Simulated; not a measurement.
# InF3: relaxation and properties, part 2 of 4

The task, for InF3: find the equilibrium cell, see whether it has a gap, which orbitals make up the states near it and how charge is shared and locate the band edges and the effective masses.

DFT PBE, scalar-relativistic, plane waves, PAW. The steps go on from the part before.

## 4. Changing settings: n_extra_bands 4

input.yaml reads:

```yaml
crystal:
  lattice:
    - [2.70515, 1.5618190807, 4.7925]
    - [-2.70515, 1.5618190807, 4.7925]
    - [0.0, -3.1236381614, 4.7925]
  atoms:
    - { symbol: In, position: [0.0, 0.0, 0.0] }
    - { symbol: In, position: [0.5, 0.5, 0.5] }
    - { symbol: F, position: [0.8584, 0.6416, 0.25] }
    - { symbol: F, position: [0.25, 0.8584, 0.6416] }
    - { symbol: F, position: [0.6416, 0.25, 0.8584] }
    - { symbol: F, position: [0.1416, 0.3584, 0.75] }
    - { symbol: F, position: [0.75, 0.1416, 0.3584] }
    - { symbol: F, position: [0.3584, 0.75, 0.1416] }
basis:
  ecutwfc: 420
kpoints:
  mp_grid: { grid: [6, 6, 6] }
hamiltonian:
  xc: pbe
scf:
  occupations: { method: gaussian, width: 0.02 }
  n_extra_bands: 4
output:
  forces: true
  eigenvalues: true
  stress: true
relax:
  adjacent_minimum: "off"
  f_tol: 0.005
  max_steps: 80
  cell: { stress_tol: 0.05 }
```

Command:

```bash
> dft run input.yaml --threads 2 --pin off --max-ram 5120MiB --backend cpu --events-out ev --progress --plain --runs-dir out
```

Output:

```text
Warning: RAYON_NUM_THREADS=2 ignored (pool sized by the plan → 2); use --threads N
scf.n_extra_bands = 4 over 34 filled bands (N_el = 68.0): the run solves 38 bands
Engine: dft, aarch64-unknown-linux-gnu
Pseudopotentials: kind: paw
Pseudopotential: In, paw, valence charge 13, recommended cutoff 420 eV (normal), In.paw
Pseudopotential: F, paw, valence charge 7, recommended cutoff 420 eV (normal), F.paw
Functional definition: PBE
  parameter kappa = 0.804
  parameter beta = 0.06672455060314922
  exchange = pbe_x(kappa = kappa, mu = beta*pi^2/3)
  correlation = pbe_c(beta = beta)
Crystal: 8 atoms, lattice volume = 121.489 Å³
Basis set: ecut = 420 eV, 2351 PW (Γ), exchange–correlation on 80×80×80 points (8 copies of the dense FFT grid, shifted against one another)
Bands: 38, of which v1, the nominal top of the filled ones, is band 34 counted from 1 (33 counted from 0)
Symmetry: 12 space group operations
Space group: R-3c (ITA 167), of the structure as read, at distance tolerance 5.0e-5 Å
k-points: 32 of 216
Non-local potential: In, projectors of the file, l = 0: 2, l = 1: 2, l = 2: 2, l = 3: 2
Non-local potential: F, projectors of the file, l = 0: 2, l = 1: 2, l = 2: 1
PAW form: soft (Blöchl's): semilocal exchange-correlation on the pseudo side does not see the compensation charge
PAW one-centre angular grid: In, 590 points (default); XC on 64 Gauss nodes
PAW one-centre angular grid: F, 110 points (default); XC on 64 Gauss nodes
Initial density: superposition of atomic densities (neutral atoms: chi_scale 0, normalization atom), corrected by the library's trained network
Initial wavefunctions: pseudopotential atomic-orbital guess
Functional: x = pbe(κ = 0.804, μ = 0.2195149727645171), c = pbe(β = 0.06672455060314922)
SCF iter   1: F=—  HF=-16048.986978 eV  |F-HF|=—  |Δ(HF+E_count)|=         —  Δρ=8.96e-4  dr2=4.63e-4  ethr=1.77e-3  ⟨swp⟩=6.7  Hψ=4768  notcnv=0
preconditioner: auto → Resta (q_TF=auto, 2.477 Å⁻¹)  ε∞=3.8  [insulator: Δε(μ)=4.520 eV  Ē_g=16.509 eV  σ=0.020 eV  W_gap=1.00  n_scr=26 (ndim 8)  ℏωp=27.8 eV  f_vac=0.235  D(μ)=0.00/eV (n_scr^D=0)  ε∞_Penn≈3.8]
SCF iter   2: F=—  HF=-16048.989216 eV  |F-HF|=—  |Δ(HF+E_count)|=   2.24e-3  Δρ=4.54e-4  dr2=8.13e-5  ethr=6.81e-7  ⟨swp⟩=3.0  Hψ=2808  notcnv=0
SCF iter   3: F=—  HF=-16048.989493 eV  |F-HF|=—  |Δ(HF+E_count)|=   2.77e-4  Δρ=2.08e-4  dr2=2.58e-5  ethr=1.20e-7  ⟨swp⟩=2.9  Hψ=2416  notcnv=0
SCF iter   4: F=—  HF=-16048.989595 eV  |F-HF|=—  |Δ(HF+E_count)|=   1.02e-4  Δρ=3.63e-5  dr2=1.12e-6  ethr=3.80e-8  ⟨swp⟩=2.2  Hψ=1991  notcnv=0
SCF iter   5: F=—  HF=-16048.989597 eV  |F-HF|=—  |Δ(HF+E_count)|=   1.69e-6  Δρ=1.75e-5  dr2=2.34e-7  ethr=1.65e-9  ⟨swp⟩=2.0  Hψ=1950  notcnv=0
SCF iter   6: F=-16048.989598 eV  HF=-16048.989598 eV  |F-HF|=7.60e-9  |Δ(HF+E_count)|=   4.06e-7  Δρ=2.19e-6  dr2=5.32e-9  ethr=1.47e-10  ⟨swp⟩=5.9  Hψ=4675  notcnv=0
SCF 1 converged in 6 iterations: F = -16048.989598 eV  dr2 = 5.32e-9
relax step   1: F+E_penalty+E_count = -16048.98959754 eV  Δ(F+E_penalty+E_count) = +0.000e0 eV  max|allowed force component| = 3.755e-1 eV/Å  Δτ_max = 0.0000 Å  P = +7.799 GPa  Ω = 121.489 Å³  (6 SCF iters, dr2 threshold 1.00e-7 eV, accepted)
Crystal: 8 atoms, lattice volume = 128.771 Å³
Basis set: ecut = 420 eV, 2519 PW (Γ), exchange–correlation on 80×80×80 points (8 copies of the dense FFT grid, shifted against one another)
Initial density: handed on by an earlier stage of this run
Initial wavefunctions: those handed on with the density
iter 1 solved again at ethr=7.52e-5 eV; its pass at ethr=3.10e-3 eV (dr2=5.12e-2 eV) is discarded
SCF iter   1: F=—  HF=-16049.167907 eV  |F-HF|=—  |Δ(HF+E_count)|=         —  Δρ=5.53e-3  dr2=4.70e-2  ethr=7.52e-5  ⟨swp⟩=1.9  Hψ=6067  notcnv=0
preconditioner: auto → Resta (q_TF=auto, 2.453 Å⁻¹)  ε∞=3.9  [insulator: Δε(μ)=4.168 eV  Ē_g=15.955 eV  σ=0.020 eV  W_gap=1.00  n_scr=26 (ndim 8)  ℏωp=27.0 eV  f_vac=0.264  D(μ)=0.00/eV (n_scr^D=0)  ε∞_Penn≈3.9]
SCF iter   2: F=—  HF=-16049.150424 eV  |F-HF|=—  |Δ(HF+E_count)|=   1.75e-2  Δρ=2.30e-3  dr2=1.15e-2  ethr=6.91e-5  ⟨swp⟩=2.9  Hψ=2281  notcnv=0
SCF iter   3: F=—  HF=-16049.145720 eV  |F-HF|=—  |Δ(HF+E_count)|=   4.70e-3  Δρ=7.67e-4  dr2=1.23e-3  ethr=1.70e-5  ⟨swp⟩=3.0  Hψ=2288  notcnv=0
SCF iter   4: F=—  HF=-16049.145368 eV  |F-HF|=—  |Δ(HF+E_count)|=   3.52e-4  Δρ=6.28e-4  dr2=2.80e-4  ethr=1.81e-6  ⟨swp⟩=2.1  Hψ=2422  notcnv=0
SCF iter   5: F=—  HF=-16049.145316 eV  |F-HF|=—  |Δ(HF+E_count)|=   5.23e-5  Δρ=1.02e-4  dr2=1.86e-5  ethr=4.12e-7  ⟨swp⟩=2.0  Hψ=1998  notcnv=0
SCF iter   6: F=-16049.145327 eV  HF=-16049.145326 eV  |F-HF|=7.65e-7  |Δ(HF+E_count)|=   1.02e-5  Δρ=1.76e-5  dr2=5.56e-7  ethr=1.18e-9  ⟨swp⟩=4.5  Hψ=5791  notcnv=0
SCF 2 converged in 6 iterations: F = -16049.145327 eV  dr2 = 5.56e-7
relax step   2: F+E_penalty+E_count = -16049.14532706 eV  Δ(F+E_penalty+E_count) = -1.557e-1 eV  max|allowed force component| = 6.597e-2 eV/Å  Δτ_max = 0.0023 Å  P = +0.722 GPa  Ω = 128.771 Å³  energy of the carried Pulay correction = -2.834e-2 eV  (6 SCF iters, dr2 threshold 8.00e-7 eV, accepted)
Crystal: 8 atoms, lattice volume = 129.010 Å³
Basis set: ecut = 420 eV, 2543 PW (Γ), exchange–correlation on 80×80×80 points (8 copies of the dense FFT grid, shifted against one another)
iter 1 solved again at ethr=1.82e-6 eV; its pass at ethr=3.10e-3 eV (dr2=1.24e-3 eV) is discarded
SCF iter   1: F=—  HF=-16049.148853 eV  |F-HF|=—  |Δ(HF+E_count)|=         —  Δρ=2.03e-3  dr2=1.21e-3  ethr=1.82e-6  ⟨swp⟩=2.0  Hψ=5660  notcnv=0
preconditioner: auto → Resta (q_TF=auto, 2.452 Å⁻¹)  ε∞=3.9  [insulator: Δε(μ)=4.064 eV  Ē_g=15.962 eV  σ=0.020 eV  W_gap=1.00  n_scr=26 (ndim 8)  ℏωp=27.0 eV  f_vac=0.255  D(μ)=0.00/eV (n_scr^D=0)  ε∞_Penn≈3.9]
SCF iter   2: F=—  HF=-16049.148662 eV  |F-HF|=—  |Δ(HF+E_count)|=   1.91e-4  Δρ=8.85e-4  dr2=2.13e-4  ethr=1.77e-6  ⟨swp⟩=2.0  Hψ=1757  notcnv=0
SCF iter   3: F=—  HF=-16049.148693 eV  |F-HF|=—  |Δ(HF+E_count)|=   3.11e-5  Δρ=2.69e-4  dr2=3.04e-5  ethr=3.13e-7  ⟨swp⟩=2.8  Hψ=2394  notcnv=0
SCF iter   4: F=—  HF=-16049.148696 eV  |F-HF|=—  |Δ(HF+E_count)|=   2.90e-6  Δρ=5.63e-5  dr2=4.20e-6  ethr=4.47e-8  ⟨swp⟩=2.0  Hψ=1740  notcnv=0
SCF iter   5: F=-16049.148697 eV  HF=-16049.148697 eV  |F-HF|=7.78e-8  |Δ(HF+E_count)|=   2.47e-7  Δρ=1.21e-5  dr2=2.55e-7  ethr=1.18e-9  ⟨swp⟩=6.0  Hψ=4784  notcnv=0
SCF 3 converged in 5 iterations: F = -16049.148697 eV  dr2 = 2.55e-7
relax step   3: F+E_penalty+E_count = -16049.14869661 eV  Δ(F+E_penalty+E_count) = -3.370e-3 eV  max|allowed force component| = 2.818e-2 eV/Å  Δτ_max = 0.0124 Å  P = +0.066 GPa  Ω = 129.010 Å³  energy of the carried Pulay correction = -2.924e-2 eV  (5 SCF iters, dr2 threshold 8.00e-7 eV, accepted)
[... from here on, the SCF cycles and remarks between the steps are left out ...]
relax step   4: F+E_penalty+E_count = -16049.15611460 eV  Δ(F+E_penalty+E_count) = -7.418e-3 eV  max|allowed force component| = 1.249e-3 eV/Å  Δτ_max = 0.0317 Å  P = -0.108 GPa  Ω = 127.812 Å³  energy of the carried Pulay correction = -2.470e-2 eV  (6 SCF iters, dr2 threshold 4.96e-8 eV, accepted)
relax step   5: F+E_penalty+E_count = -16049.15799617 eV  Δ(F+E_penalty+E_count) = -1.882e-3 eV  max|allowed force component| = 1.709e-4 eV/Å  Δτ_max = 0.0069 Å  P = -0.027 GPa  Ω = 127.399 Å³  energy of the carried Pulay correction = -2.313e-2 eV  (5 SCF iters, dr2 threshold 5.65e-8 eV, accepted)
relax step   6: F+E_penalty+E_count = -16049.18986710 eV  Δ(F+E_penalty+E_count) = -3.187e-2 eV  max|allowed force component| = 1.219e-3 eV/Å  Δτ_max = 0.0000 Å  P = +0.459 GPa  Ω = 127.399 Å³  stress off target by 4.68e-1 GPa  SCF on the basis re-selected at this cell (its energy is not comparable with the rows above)  (6 SCF iters)
relax step   7: F+E_penalty+E_count = -16049.18608159 eV  Δ(F+E_penalty+E_count) = +3.786e-3 eV  max|allowed force component| = 2.539e-3 eV/Å  Δτ_max = 0.0259 Å  P = +0.130 GPa  Ω = 129.099 Å³  energy of the carried Pulay correction = -7.037e-3 eV  (6 SCF iters, dr2 threshold 5.48e-7 eV, accepted)
relax step   8: F+E_penalty+E_count = -16049.18125111 eV  Δ(F+E_penalty+E_count) = +4.830e-3 eV  max|allowed force component| = 1.320e-3 eV/Å  Δτ_max = 0.0215 Å  P = -0.021 GPa  Ω = 130.338 Å³  energy of the carried Pulay correction = -1.259e-2 eV  (6 SCF iters, dr2 threshold 5.01e-8 eV, accepted)
relax step   9: F+E_penalty+E_count = -16049.19481677 eV  Δ(F+E_penalty+E_count) = -1.357e-2 eV  max|allowed force component| = 7.878e-4 eV/Å  Δτ_max = 0.0000 Å  P = +0.055 GPa  Ω = 130.338 Å³  stress off target by 8.82e-2 GPa  SCF on the basis re-selected at this cell (its energy is not comparable with the rows above)  (6 SCF iters)
relax step  10: F+E_penalty+E_count = -16049.19253470 eV  Δ(F+E_penalty+E_count) = +2.282e-3 eV  max|allowed force component| = 2.861e-4 eV/Å  Δτ_max = 0.0121 Å  P = +0.005 GPa  Ω = 130.999 Å³  energy of the carried Pulay correction = -2.593e-3 eV  (6 SCF iters, dr2 threshold 1.94e-8 eV, accepted)
iter 1 solved again at ethr=6.93e-8 eV; its pass at ethr=3.10e-3 eV (dr2=4.71e-5 eV) is discarded
SCF iter   1: F=—  HF=-16049.194910 eV  |F-HF|=—  |Δ(HF+E_count)|=         —  Δρ=7.11e-5  dr2=6.85e-7  ethr=6.93e-8  ⟨swp⟩=3.0  Hψ=8320  notcnv=0
preconditioner: auto → Resta (q_TF=auto, 2.446 Å⁻¹)  ε∞=3.8  [insulator: Δε(μ)=4.009 eV  Ē_g=15.902 eV  σ=0.020 eV  W_gap=1.00  n_scr=26 (ndim 8)  ℏωp=26.8 eV  f_vac=0.260  D(μ)=0.00/eV (n_scr^D=0)  ε∞_Penn≈3.8]
SCF iter   2: F=—  HF=-16049.195021 eV  |F-HF|=—  |Δ(HF+E_count)|=   1.11e-4  Δρ=3.32e-5  dr2=1.77e-7  ethr=1.01e-9  ⟨swp⟩=2.4  Hψ=2281  notcnv=0
SCF iter   3: F=—  HF=-16049.195048 eV  |F-HF|=—  |Δ(HF+E_count)|=   2.73e-5  Δρ=1.19e-5  dr2=1.82e-8  ethr=2.61e-10  ⟨swp⟩=2.0  Hψ=1713  notcnv=0
SCF iter   4: F=—  HF=-16049.195051 eV  |F-HF|=—  |Δ(HF+E_count)|=   3.13e-6  Δρ=5.52e-7  dr2=2.76e-10  ethr=2.67e-11  ⟨swp⟩=2.0  Hψ=2304  notcnv=0
SCF iter   5: F=-16049.195051 eV  HF=-16049.195051 eV  |F-HF|=1.46e-11  |Δ(HF+E_count)|=   2.37e-9  Δρ=9.98e-8  dr2=2.27e-11  ethr=1.00e-12  ⟨swp⟩=4.6  Hψ=4274  notcnv=0
SCF 11 converged in 5 iterations: F = -16049.195051 eV  dr2 = 2.27e-11
relax step  11: F+E_penalty+E_count = -16049.19505136 eV  Δ(F+E_penalty+E_count) = -2.517e-3 eV  max|allowed force component| = 2.079e-4 eV/Å  Δτ_max = 0.0000 Å  P = +0.015 GPa  Ω = 130.999 Å³  stress off target by 3.23e-2 GPa  SCF on the basis re-selected at this cell (its energy is not comparable with the rows above)  (5 SCF iters)
basis re-selected at this cell: Δ(F+E_penalty+E_count) = -2.517e-3 eV, ΔP = +0.010 GPa vs the last step (what re-selecting the basis moved, of the pressure what is left beyond the Pulay correction that the steps carried, after the strain that the cell walked since its last selection, with what the two solves' SCF thresholds leave and, on support functions, any second-order correction that the steps lacked; it is no measure of the basis error at this ecutwfc). This SCF's stress stands 3.23e-2 GPa from its target on what of the cell is left free (relax.cell.stress_tol is 5.00e-2 GPa) and its largest allowed force component is 2.08e-4 eV/Å (relax.f_tol is 5.00e-3 eV/Å): within both
SCF converged after 5 iterations
Free energy (F): -16049.195051 eV
Harris-Foulkes:  -16049.195051 eV  (|F-HF|=1.46e-11)
Internal energy: -16049.195051 eV  (E = F + TS)
E sigma→0 (E₀):  -16049.195051 eV
Fermi energy:    2.292386 eV
--- Per-component energies (eV) ---
  E_band       = -470.440191
  E_kinetic    = 1725.396153
  E_local      = -6959.764936  (includes V_loc(G=0)·N_el)
  E_nonlocal   = 1186.458972
  E_hartree    = 2704.285638
  E_xc         = -900.806236
  E_vxc        = -801.932954  (∫ρ·V_xc dr)
  E_paw        = -9530.424849  (= ΣΔE_a)
  E_vpaw       = -1029.181305  (= ΣTr[D̂ρ^β])
  E_aug_tail   = 0.012339  (compensation charges beyond the density's cutoff)
  E_ewald      = -4274.352132
  E_smearing   = -0.000000  (= −TS)
  E_closure    = -0.000000  (closes the sum)
  Σ components = -16049.195051   (vs F -16049.195051, Δ=0.00e0)
--- Forces (eV/Å), atoms counted from 1 ---
  atom   1  In    -0.00000000    -0.00000000     0.00000000
  atom   2  In     0.00000000     0.00000000     0.00000000
  atom   3  F     -0.00020789    -0.00000000     0.00000000
  atom   4  F      0.00010394    -0.00018004    -0.00000000
  atom   5  F      0.00010394     0.00018004    -0.00000000
  atom   6  F      0.00020789     0.00000000    -0.00000000
  atom   7  F     -0.00010394     0.00018004     0.00000000
  atom   8  F     -0.00010394    -0.00018004     0.00000000
  max |Σ_I F_I| component: 5.78e-19 eV/Å
--- Stress (GPa, compression-positive) ---
        0.032326       0.000000      -0.000000
        0.000000       0.032326      -0.000000
       -0.000000       0.000000      -0.018728
  P = ⅓ Tr σ = 0.0153 GPa (0.153 kbar)
--- Band table (eV; the first three rows and the last of 32) ---
  k-point 0: bands = ["-19.8319", "-19.4720", "-19.4720", "-19.3481", "-19.3335", "-19.3335", "-10.7633", "-10.7633", "-10.3101", "-10.3101", "-10.2959", "-10.1895", "-10.1895", "-10.1895", "-9.6757", "-9.6757", "-4.8017", "-2.6199", "-2.6199", "-2.4267", "-0.8621", "-0.7365", "-0.7365", "-0.4845", "-0.3891", "-0.1989", "-0.1989", "-0.0421", "0.0057", "0.0057", "0.1029", "0.1029", "0.2810", "0.2810", "4.2967", "9.8166", "10.9430", "11.5415"]
  k-point 1: bands = ["-19.7997", "-19.4651", "-19.4640", "-19.3694", "-19.3541", "-19.3440", "-10.7002", "-10.7000", "-10.3019", "-10.3015", "-10.2881", "-10.1973", "-10.1969", "-10.1960", "-9.7625", "-9.7610", "-4.6864", "-2.8006", "-2.4491", "-2.3123", "-0.8254", "-0.7959", "-0.6823", "-0.5033", "-0.4409", "-0.3272", "-0.1813", "-0.0537", "-0.0244", "0.0019", "0.0401", "0.0423", "0.2534", "0.2712", "4.6662", "9.2039", "11.1874", "11.1959"]
  k-point 2: bands = ["-19.7110", "-19.4698", "-19.4422", "-19.4351", "-19.3777", "-19.3712", "-10.5228", "-10.5217", "-10.2797", "-10.2785", "-10.2674", "-10.2188", "-10.2176", "-10.2143", "-9.9858", "-9.9823", "-4.3541", "-3.2808", "-1.9992", "-1.9606", "-0.9865", "-0.8256", "-0.7870", "-0.5660", "-0.5572", "-0.4759", "-0.1658", "-0.1135", "-0.0968", "-0.0500", "0.0380", "0.0479", "0.1935", "0.2251", "5.5901", "8.0456", "11.0791", "11.7012"]
  k-point 31: bands = ["-19.5973", "-19.5973", "-19.4046", "-19.4046", "-19.4046", "-19.4046", "-10.2710", "-10.2710", "-10.2710", "-10.2710", "-10.2433", "-10.2433", "-10.2433", "-10.2433", "-10.2414", "-10.2414", "-3.7525", "-3.7525", "-1.4425", "-1.4425", "-1.4425", "-1.4425", "-0.6772", "-0.6772", "-0.3100", "-0.3100", "-0.2979", "-0.2979", "-0.2979", "-0.2979", "0.1170", "0.1170", "0.1170", "0.1170", "6.7501", "6.7501", "11.6599", "11.6599"]
--- Relaxed structure (8 steps of the walk, 8 accepted, 3 SCFs on fresh bases) ---
  F+E_penalty+E_count = -16049.19505136 eV   max|allowed force component| = 2.079e-4 eV/Å   (the final SCF, on the basis selected at the relaxed cell)
  cell:  # Å, volume = 130.9985 Å³
    - [2.788232660072974, 1.6097868768564378, 4.864270716511939]
    - [-2.788232660072974, 1.6097868768564378, 4.864270716511939]
    - [2.807034333289739e-17, -3.219573753712876, 4.864270716511939]
  atoms:
    - { symbol: In, position: [2.4094611647103125e-19, -9.54881275768984e-21, -2.313973037133414e-19] }
    - { symbol: In, position: [0.5, 0.49999999999999994, 0.49999999999999994] }
    - { symbol: F, position: [0.8563819774890261, 0.6436180225109736, 0.24999999999999983] }
    - { symbol: F, position: [0.2499999999999999, 0.8563819774890261, 0.6436180225109736] }
    - { symbol: F, position: [0.6436180225109737, 0.25, 0.8563819774890259] }
    - { symbol: F, position: [0.14361802251097383, 0.35638197748902617, 0.75] }
    - { symbol: F, position: [0.75, 0.14361802251097383, 0.3563819774890261] }
    - { symbol: F, position: [0.3563819774890261, 0.7499999999999998, 0.14361802251097394] }
```

Wall time 53 s (2 threads of Arm Neoverse V1, shared host); peak memory 0.46 GiB.

| run | ending | energy change | pressure (GPa) | gap (eV) | force (eV/Å) | cycles | time |
| --- | --- | --- | --- | --- | --- | --- | --- |
| step 3 | converged | 0 | 0.0 | 4.01 | 0.00 | - | 59 s |
| variant | converged | 0.0 meV/atom | 0.0 | 4.01 | 0.00 | - | 53 s |

The changed band count doesn't alter the result here (within 0.5 meV/atom).

[end of part 2 of 4]
